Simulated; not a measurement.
# GeN₂H (quartet): PBE, r2SCAN, PBE0, B3LYP, wB97X-V over vertical spin and charge gaps and displaced geometries, cc-pVDZ

How well do these functionals follow the top wave-function level for GeN₂H (quartet) over vertical spin and charge gaps and displaced geometries?

Method: cc-pVDZ, all electrons in the functionals; program: unnamed code, Gaussian basis.

Plan: PBE, r2SCAN, PBE0, B3LYP, wB97X-V, at charge 0, quartet; charge 0, doublet; charge 0, sextet; charge 1, triplet; charge 1, quintet; displaced geometry v1; displaced geometry v2 (not every functional at every point).

36 further runs of the same task are left out: 5 for a known fault of the program, 14 that didn't finish, 17 set aside as unsound or not needed.

## (1) The system

The geometry is a PBE0/def2-TZVP stationary point (not a proven minimum). No spin-orbit coupling is included. The filled d shell of Ge may be among the frozen orbitals whatever the setting's name suggests; the logs give the count.

4 atoms, charge 0, spin multiplicity 4.

Atoms are counted from 1 here; the program's logs count them from 0.

Bond lengths: Ge1–N2 1.956 Å, N2–N3 1.244 Å, N2–H4 1.030 Å. Angles: Ge1–N2–N3 132.1°, Ge1–N2–H4 113.3°, N3–N2–H4 114.6°.

No dispersion term is added; wB97X-V holds VV10 nonlocal correlation. B3LYP takes the VWN-RPA correlation.

The geometry shown and the zero of energy belong to the point charge 0, quartet. The yardstick, UCCSDT(Q), and other wave-function levels (R restricted, U unrestricted, valence and pair active spaces) come from earlier runs.

## (2) PBE, charge 0, quartet

in.yaml reads:

```yaml
crystal:
  periodic: [false, false, false]
  atoms:
    - {symbol: Ge, position_ang: [0.000000, -0.021938, 0.687166]}
    - {symbol: N, position_ang: [0.000000, 0.374628, -1.228580]}
    - {symbol: N, position_ang: [0.000000, -0.360400, -2.231759]}
    - {symbol: H, position_ang: [0.000000, 1.383317, -1.436414]}
basis:
  gaussian: {orbitals: cc-pVDZ}
magnetization: {spin_polarized: true, initial_magnetization: 3}
hamiltonian: {xc: {name: PBE}}
output: {orbitals: {seedname: orbitals}}
```

Started as:

```sh
> dft run in.yaml --threads 1 --pin off --events-out ev --progress --plain --max-ram 2393MiB
```

Log, cut to the lines that bear on the results:

```text
Functional definition: PBE
  name "PBE"
  cite "Perdew, Burke & Ernzerhof, Phys. Rev. Lett. 77, 3865 (1996) doi:10.1103/PhysRevLett.77.3865"
  parent pbe
[...]
829 factors; their error is unknown
[...]
mean field -59498.51616302 eV, -2186.5301394483 hartree, gradient 1.9e-5 eV, S^2 3.762155; 3 other end points of the search recorded, 0 dependent functions left out
reference -59498.51618966 eV, -2186.5301404271 hartree; 25, 22 occupied and 35, 38 virtual orbitals, 829 factors
Total energy: -59498.51618966 eV, -2186.5301404271 hartree
```

It took 7 s on 1 thread of Arm Neoverse N1, shared host.

From the report: ⟨S²⟩ of the determinant 3.762 (pure quartet: 3.75).

## (3) PBE, charge 0, doublet

in.yaml, as its differences from that of step 2:

```diff
@@ -9,3 +9,3 @@
   gaussian: {orbitals: cc-pVDZ}
-magnetization: {spin_polarized: true, initial_magnetization: 3}
+magnetization: {spin_polarized: true, initial_magnetization: 1}
 hamiltonian: {xc: {name: PBE}}
```

Same command.

Log, cut to the lines that bear on the results:

```text
Functional definition: PBE
  name "PBE"
  cite "Perdew, Burke & Ernzerhof, Phys. Rev. Lett. 77, 3865 (1996) doi:10.1103/PhysRevLett.77.3865"
  parent pbe
[...]
829 factors; their error is unknown
[...]
mean field -59498.34231418 eV, -2186.5237506214 hartree, gradient 6.9e-6 eV, S^2 1.646836; 18 other end points of the search recorded, 0 dependent functions left out
reference -59498.34233904 eV, -2186.5237515346 hartree; 24, 23 occupied and 36, 37 virtual orbitals, 829 factors
Total energy: -59498.34233904 eV, -2186.5237515346 hartree
```

It took 39 s on 1 thread of Arm Neoverse N1, shared host.

From the report: ⟨S²⟩ of the determinant 1.647 (pure doublet: 0.75). The determinant is far from a pure spin state, so its energy mixes those of several spin states (harmless only where they are near-degenerate, as at dissociation).

From charge 0, quartet: +0.174 eV.

## (4) PBE, charge 0, sextet

in.yaml, as its differences from that of step 3:

```diff
@@ -9,3 +9,3 @@
   gaussian: {orbitals: cc-pVDZ}
-magnetization: {spin_polarized: true, initial_magnetization: 1}
+magnetization: {spin_polarized: true, initial_magnetization: 5}
 hamiltonian: {xc: {name: PBE}}
```

Launched as before.

Log, cut to the lines that bear on the results:

```text
Functional definition: PBE
  name "PBE"
  cite "Perdew, Burke & Ernzerhof, Phys. Rev. Lett. 77, 3865 (1996) doi:10.1103/PhysRevLett.77.3865"
  parent pbe
[...]
829 factors; their error is unknown
[...]
mean field -59493.47990032 eV, -2186.3450602078 hartree, gradient 2.6e-5 eV, S^2 8.753997; 10 other end points of the search recorded, 0 dependent functions left out
reference -59493.47992836 eV, -2186.3450612381 hartree; 26, 21 occupied and 34, 39 virtual orbitals, 829 factors
Total energy: -59493.47992836 eV, -2186.3450612381 hartree
```

It took 15 s on 1 thread of Arm Neoverse N1, shared host.

From the report: ⟨S²⟩ of the determinant 8.754 (pure sextet: 8.75).

From charge 0, quartet: +5.036 eV.

## (5) PBE, charge 1, triplet

in.yaml, as its differences from that of step 4:

```diff
@@ -9,3 +9,4 @@
   gaussian: {orbitals: cc-pVDZ}
-magnetization: {spin_polarized: true, initial_magnetization: 5}
+total_charge: 1
+magnetization: {spin_polarized: true, initial_magnetization: 2}
 hamiltonian: {xc: {name: PBE}}
```

Launched as before.

Log, cut to the lines that bear on the results:

```text
Functional definition: PBE
  name "PBE"
  cite "Perdew, Burke & Ernzerhof, Phys. Rev. Lett. 77, 3865 (1996) doi:10.1103/PhysRevLett.77.3865"
  parent pbe
[...]
829 factors; their error is unknown
[...]
mean field -59491.18705160 eV, -2186.2607995715 hartree, gradient 2.2e-5 eV, S^2 2.013852; 5 other end points of the search recorded, 0 dependent functions left out
reference -59491.18707730 eV, -2186.2608005157 hartree; 24, 22 occupied and 36, 38 virtual orbitals, 829 factors
Total energy: -59491.18707730 eV, -2186.2608005157 hartree
```

It took 9 s on 1 thread of Arm Neoverse N1, shared host.

From the report: ⟨S²⟩ of the determinant 2.014 (pure triplet: 2.00).

From charge 0, quartet: +7.329 eV.

## (6) PBE, charge 1, quintet

in.yaml, as its differences from that of step 5:

```diff
@@ -10,3 +10,3 @@
 total_charge: 1
-magnetization: {spin_polarized: true, initial_magnetization: 2}
+magnetization: {spin_polarized: true, initial_magnetization: 4}
 hamiltonian: {xc: {name: PBE}}
```

Launched as before.

Log, cut to the lines that bear on the results:

```text
Functional definition: PBE
  name "PBE"
  cite "Perdew, Burke & Ernzerhof, Phys. Rev. Lett. 77, 3865 (1996) doi:10.1103/PhysRevLett.77.3865"
  parent pbe
[...]
829 factors; their error is unknown
[...]
mean field -59487.07846344 eV, -2186.1098117414 hartree, gradient 1.3e-5 eV, S^2 6.012689; 4 other end points of the search recorded, 0 dependent functions left out
reference -59487.07849041 eV, -2186.1098127325 hartree; 25, 21 occupied and 35, 39 virtual orbitals, 829 factors
Total energy: -59487.07849041 eV, -2186.1098127325 hartree
```

It took 8 s on 1 thread of Arm Neoverse N1, shared host.

From the report: ⟨S²⟩ of the determinant 6.013 (pure quintet: 6.00).

From charge 0, quartet: +11.438 eV.

## (7) PBE, displaced geometry v1

in.yaml reads:

```yaml
crystal:
  periodic: [false, false, false]
  atoms:
    - {symbol: Ge, position_ang: [-0.005827, -0.025467, 0.696348]}
    - {symbol: N, position_ang: [-0.006660, 0.354957, -1.230551]}
    - {symbol: N, position_ang: [0.041304, -0.320761, -2.276343]}
    - {symbol: H, position_ang: [-0.061473, 1.360141, -1.451196]}
basis:
  gaussian: {orbitals: cc-pVDZ}
magnetization: {spin_polarized: true, initial_magnetization: 3}
hamiltonian: {xc: {name: PBE}}
output: {orbitals: {seedname: orbitals}}
```

Same command.

Log, cut to the lines that bear on the results:

```text
Functional definition: PBE
  name "PBE"
  cite "Perdew, Burke & Ernzerhof, Phys. Rev. Lett. 77, 3865 (1996) doi:10.1103/PhysRevLett.77.3865"
  parent pbe
[...]
829 factors; their error is unknown
[...]
mean field -59498.50885759 eV, -2186.5298709785 hartree, gradient 1.9e-5 eV, S^2 3.762221; 1 other end points of the search recorded, 0 dependent functions left out
reference -59498.50888417 eV, -2186.5298719556 hartree; 25, 22 occupied and 35, 38 virtual orbitals, 829 factors
Total energy: -59498.50888417 eV, -2186.5298719556 hartree
```

It took 3.6 s on 1 thread of Arm Neoverse N1, shared host.

From the report: ⟨S²⟩ of the determinant 3.762 (pure quartet: 3.75).

From charge 0, quartet: +0.007 eV.

## (8) PBE, displaced geometry v2

in.yaml reads:

```yaml
crystal:
  periodic: [false, false, false]
  atoms:
    - {symbol: Ge, position_ang: [0.034926, -0.018992, 0.684884]}
    - {symbol: N, position_ang: [-0.129948, 0.385948, -1.219268]}
    - {symbol: N, position_ang: [-0.053327, -0.381504, -2.230627]}
    - {symbol: H, position_ang: [0.029781, 1.306944, -1.417068]}
basis:
  gaussian: {orbitals: cc-pVDZ}
magnetization: {spin_polarized: true, initial_magnetization: 3}
hamiltonian: {xc: {name: PBE}}
output: {orbitals: {seedname: orbitals}}
```

Launched as before.

Log, cut to the lines that bear on the results:

```text
Functional definition: PBE
  name "PBE"
  cite "Perdew, Burke & Ernzerhof, Phys. Rev. Lett. 77, 3865 (1996) doi:10.1103/PhysRevLett.77.3865"
  parent pbe
[...]
829 factors; their error is unknown
[...]
mean field -59498.28611765 eV, -2186.5216854368 hartree, gradient 7.4e-6 eV, S^2 3.762945; 1 other end points of the search recorded, 0 dependent functions left out
reference -59498.28614353 eV, -2186.5216863880 hartree; 25, 22 occupied and 35, 38 virtual orbitals, 829 factors
Total energy: -59498.28614353 eV, -2186.5216863880 hartree
```

Wall time 3.9 s (1 thread of Arm Neoverse N1, shared host).

From the report: ⟨S²⟩ of the determinant 3.763 (pure quartet: 3.75).

From charge 0, quartet: +0.230 eV.

## (9) r2SCAN, charge 0, quartet

in.yaml reads:

```yaml
crystal:
  periodic: [false, false, false]
  atoms:
    - {symbol: Ge, position_ang: [0.000000, -0.021938, 0.687166]}
    - {symbol: N, position_ang: [0.000000, 0.374628, -1.228580]}
    - {symbol: N, position_ang: [0.000000, -0.360400, -2.231759]}
    - {symbol: H, position_ang: [0.000000, 1.383317, -1.436414]}
basis:
  gaussian: {orbitals: cc-pVDZ}
magnetization: {spin_polarized: true, initial_magnetization: 3}
hamiltonian: {xc: {name: r2SCAN}}
```

The command is unchanged.

Log, cut to the lines that bear on the results:

```text
Functional definition: r2SCAN
  name "r2SCAN"
  cite "Furness, Kaplan, Ning, Perdew & Sun, J. Phys. Chem. Lett. 11, 8208 (2020) doi:10.1021/acs.jpclett.0c02405"
  cite "Furness, Kaplan, Ning, Perdew & Sun, J. Phys. Chem. Lett. 11, 9248 (2020) doi:10.1021/acs.jpclett.0c03077"
  parent r2scan
[...]
829 factors; their error is unknown
[...]
mean field -59508.48272949 eV, -2186.8964040104 hartree, gradient 4.9e-5 eV, S^2 3.777888; 3 other end points of the search recorded, 0 dependent functions left out
reference -59508.48273804 eV, -2186.8964043245 hartree; 25, 22 occupied and 35, 38 virtual orbitals, 829 factors
Total energy: -59508.48273804 eV, -2186.8964043245 hartree
```

Run time: 18 s. Hardware: 1 thread of Arm Neoverse N1, shared host.

From the report: ⟨S²⟩ of the determinant 3.778 (pure quartet: 3.75).

## (10) r2SCAN, charge 0, doublet

in.yaml, as its differences from that of step 9:

```diff
@@ -9,3 +9,3 @@
   gaussian: {orbitals: cc-pVDZ}
-magnetization: {spin_polarized: true, initial_magnetization: 3}
+magnetization: {spin_polarized: true, initial_magnetization: 1}
 hamiltonian: {xc: {name: r2SCAN}}
```

Same command.

Log, cut to the lines that bear on the results:

```text
Functional definition: r2SCAN
  name "r2SCAN"
  cite "Furness, Kaplan, Ning, Perdew & Sun, J. Phys. Chem. Lett. 11, 8208 (2020) doi:10.1021/acs.jpclett.0c02405"
  cite "Furness, Kaplan, Ning, Perdew & Sun, J. Phys. Chem. Lett. 11, 9248 (2020) doi:10.1021/acs.jpclett.0c03077"
  parent r2scan
[...]
829 factors; their error is unknown
[...]
mean field -59508.31018090 eV, -2186.8900629666 hartree, gradient 9.3e-6 eV, S^2 1.757309; 11 other end points of the search recorded, 0 dependent functions left out
reference -59508.31018928 eV, -2186.8900632746 hartree; 24, 23 occupied and 36, 37 virtual orbitals, 829 factors
Total energy: -59508.31018928 eV, -2186.8900632746 hartree
```

It took 83 s on 1 thread of Arm Neoverse N1, shared host.

From the report: ⟨S²⟩ of the determinant 1.757 (pure doublet: 0.75). The determinant is far from a pure spin state, so its energy mixes those of several spin states (harmless only where they are near-degenerate, as at dissociation).

From charge 0, quartet: +0.173 eV.

## (11) r2SCAN, charge 0, sextet

in.yaml, as its differences from that of step 10:

```diff
@@ -9,3 +9,4 @@
   gaussian: {orbitals: cc-pVDZ}
-magnetization: {spin_polarized: true, initial_magnetization: 1}
+magnetization: {spin_polarized: true, initial_magnetization: 5}
 hamiltonian: {xc: {name: r2SCAN}}
+output: {forces: true}
```

The command is unchanged.

Log:

```text
Functional definition: r2SCAN
  name "r2SCAN"
  cite "Furness, Kaplan, Ning, Perdew & Sun, J. Phys. Chem. Lett. 11, 8208 (2020) doi:10.1021/acs.jpclett.0c02405"
  cite "Furness, Kaplan, Ning, Perdew & Sun, J. Phys. Chem. Lett. 11, 9248 (2020) doi:10.1021/acs.jpclett.0c03077"
  parent r2scan
  parameter k0 = 0.174
  parameter k1 = 0.065
  parameter a1 = 4.9479
  exchange = r2scan_x(k0 = k0, k1 = k1, a1 = a1)
  correlation = r2scan_c
829 factors; their error is unknown
mean field evaluation 1: about -59500.1768 eV, gradient 2.7e1 eV
mean field evaluation 2: about -59464.1093 eV, gradient 7.1e1 eV
mean field evaluation 4: about -59503.5566 eV, gradient 7.5e0 eV
mean field evaluation 8: about -59503.8065 eV, gradient 6.8e-2 eV
mean field evaluation 16: about -59503.7886 eV, gradient 3.5e-5 eV
mean field -59503.78856927 eV, -2186.7238968042 hartree, gradient 3.6e-5 eV, S^2 8.759369; 3 other end points of the search recorded, 0 dependent functions left out
the calculation of the forces begins
reference -59503.78857812 eV, -2186.7238971294 hartree; 26, 21 occupied and 34, 39 virtual orbitals, 829 factors
Total energy: -59503.78857812 eV, -2186.7238971294 hartree
Atom 0 at     0.000000    -0.021938     0.687166 Å, force    -0.000000    -0.136517    -0.557941 eV/Å
Atom 1 at     0.000000     0.374628    -1.228580 Å, force    -0.000000     4.033547     5.100032 eV/Å
Atom 2 at     0.000000    -0.360400    -2.231759 Å, force     0.000000    -4.004207    -4.641481 eV/Å
Atom 3 at     0.000000     1.383317    -1.436414 Å, force     0.000000     0.107177     0.099390 eV/Å
Dipole moment:    -0.000000     0.331854     0.321259 e Å
```

Run time: 19 s. Hardware: 1 thread of Arm Neoverse N1, shared host.

From the report: ⟨S²⟩ of the determinant 8.759 (pure sextet: 8.75).

From charge 0, quartet: +4.694 eV.

## (12) r2SCAN, charge 1, triplet

in.yaml, as its differences from that of step 11:

```diff
@@ -9,4 +9,4 @@
   gaussian: {orbitals: cc-pVDZ}
-magnetization: {spin_polarized: true, initial_magnetization: 5}
+total_charge: 1
+magnetization: {spin_polarized: true, initial_magnetization: 2}
 hamiltonian: {xc: {name: r2SCAN}}
-output: {forces: true}
```

Same command.

Log, cut to the lines that bear on the results:

```text
Functional definition: r2SCAN
  name "r2SCAN"
  cite "Furness, Kaplan, Ning, Perdew & Sun, J. Phys. Chem. Lett. 11, 8208 (2020) doi:10.1021/acs.jpclett.0c02405"
  cite "Furness, Kaplan, Ning, Perdew & Sun, J. Phys. Chem. Lett. 11, 9248 (2020) doi:10.1021/acs.jpclett.0c03077"
  parent r2scan
[...]
829 factors; their error is unknown
[...]
mean field -59500.96884170 eV, -2186.6202737271 hartree, gradient 1.2e-5 eV, S^2 2.032133; 5 other end points of the search recorded, 0 dependent functions left out
reference -59500.96885071 eV, -2186.6202740583 hartree; 24, 22 occupied and 36, 38 virtual orbitals, 829 factors
Total energy: -59500.96885071 eV, -2186.6202740583 hartree
```

Run time: 21 s. Hardware: 1 thread of Arm Neoverse N1, shared host.

From the report: ⟨S²⟩ of the determinant 2.032 (pure triplet: 2.00).

From charge 0, quartet: +7.514 eV.

## (13) r2SCAN, charge 1, quintet

in.yaml, as its differences from that of step 12:

```diff
@@ -10,3 +10,3 @@
 total_charge: 1
-magnetization: {spin_polarized: true, initial_magnetization: 2}
+magnetization: {spin_polarized: true, initial_magnetization: 4}
 hamiltonian: {xc: {name: r2SCAN}}
```

Launched as before.

Log, cut to the lines that bear on the results:

```text
Functional definition: r2SCAN
  name "r2SCAN"
  cite "Furness, Kaplan, Ning, Perdew & Sun, J. Phys. Chem. Lett. 11, 8208 (2020) doi:10.1021/acs.jpclett.0c02405"
  cite "Furness, Kaplan, Ning, Perdew & Sun, J. Phys. Chem. Lett. 11, 9248 (2020) doi:10.1021/acs.jpclett.0c03077"
  parent r2scan
[...]
829 factors; their error is unknown
[...]
mean field -59497.17554548 eV, -2186.4808726624 hartree, gradient 4.7e-5 eV, S^2 6.029091; 3 other end points of the search recorded, 0 dependent functions left out
reference -59497.17555478 eV, -2186.4808730041 hartree; 25, 21 occupied and 35, 39 virtual orbitals, 829 factors
Total energy: -59497.17555478 eV, -2186.4808730041 hartree
```

It took 19 s on 1 thread of Arm Neoverse N1, shared host.

From the report: ⟨S²⟩ of the determinant 6.029 (pure quintet: 6.00).

From charge 0, quartet: +11.307 eV.

## (14) r2SCAN, displaced geometry v1

in.yaml reads:

```yaml
crystal:
  periodic: [false, false, false]
  atoms:
    - {symbol: Ge, position_ang: [-0.005827, -0.025467, 0.696348]}
    - {symbol: N, position_ang: [-0.006660, 0.354957, -1.230551]}
    - {symbol: N, position_ang: [0.041304, -0.320761, -2.276343]}
    - {symbol: H, position_ang: [-0.061473, 1.360141, -1.451196]}
basis:
  gaussian: {orbitals: cc-pVDZ}
magnetization: {spin_polarized: true, initial_magnetization: 3}
hamiltonian: {xc: {name: r2SCAN}}
```

Same command.

Log, cut to the lines that bear on the results:

```text
Functional definition: r2SCAN
  name "r2SCAN"
  cite "Furness, Kaplan, Ning, Perdew & Sun, J. Phys. Chem. Lett. 11, 8208 (2020) doi:10.1021/acs.jpclett.0c02405"
  cite "Furness, Kaplan, Ning, Perdew & Sun, J. Phys. Chem. Lett. 11, 9248 (2020) doi:10.1021/acs.jpclett.0c03077"
  parent r2scan
[...]
829 factors; their error is unknown
[...]
mean field -59508.47412672 eV, -2186.8960878646 hartree, gradient 4.9e-5 eV, S^2 3.778064; 1 other end points of the search recorded, 0 dependent functions left out
reference -59508.47413527 eV, -2186.8960881785 hartree; 25, 22 occupied and 35, 38 virtual orbitals, 829 factors
Total energy: -59508.47413527 eV, -2186.8960881785 hartree
```

It took 10 s on 1 thread of Arm Neoverse N1, shared host.

From the report: ⟨S²⟩ of the determinant 3.778 (pure quartet: 3.75).

From charge 0, quartet: +0.009 eV.

## (15) r2SCAN, displaced geometry v2

in.yaml reads:

```yaml
crystal:
  periodic: [false, false, false]
  atoms:
    - {symbol: Ge, position_ang: [0.034926, -0.018992, 0.684884]}
    - {symbol: N, position_ang: [-0.129948, 0.385948, -1.219268]}
    - {symbol: N, position_ang: [-0.053327, -0.381504, -2.230627]}
    - {symbol: H, position_ang: [0.029781, 1.306944, -1.417068]}
basis:
  gaussian: {orbitals: cc-pVDZ}
magnetization: {spin_polarized: true, initial_magnetization: 3}
hamiltonian: {xc: {name: r2SCAN}}
```

Same command.

Log, cut to the lines that bear on the results:

```text
Functional definition: r2SCAN
  name "r2SCAN"
  cite "Furness, Kaplan, Ning, Perdew & Sun, J. Phys. Chem. Lett. 11, 8208 (2020) doi:10.1021/acs.jpclett.0c02405"
  cite "Furness, Kaplan, Ning, Perdew & Sun, J. Phys. Chem. Lett. 11, 9248 (2020) doi:10.1021/acs.jpclett.0c03077"
  parent r2scan
[...]
829 factors; their error is unknown
[...]
mean field -59508.27534860 eV, -2186.8887829034 hartree, gradient 2.7e-5 eV, S^2 3.778988; 1 other end points of the search recorded, 0 dependent functions left out
reference -59508.27535708 eV, -2186.8887832151 hartree; 25, 22 occupied and 35, 38 virtual orbitals, 829 factors
Total energy: -59508.27535708 eV, -2186.8887832151 hartree
```

It took 11 s on 1 thread of Arm Neoverse N1, shared host.

From the report: ⟨S²⟩ of the determinant 3.779 (pure quartet: 3.75).

From charge 0, quartet: +0.207 eV.

(Continued in part 2 of 3.)
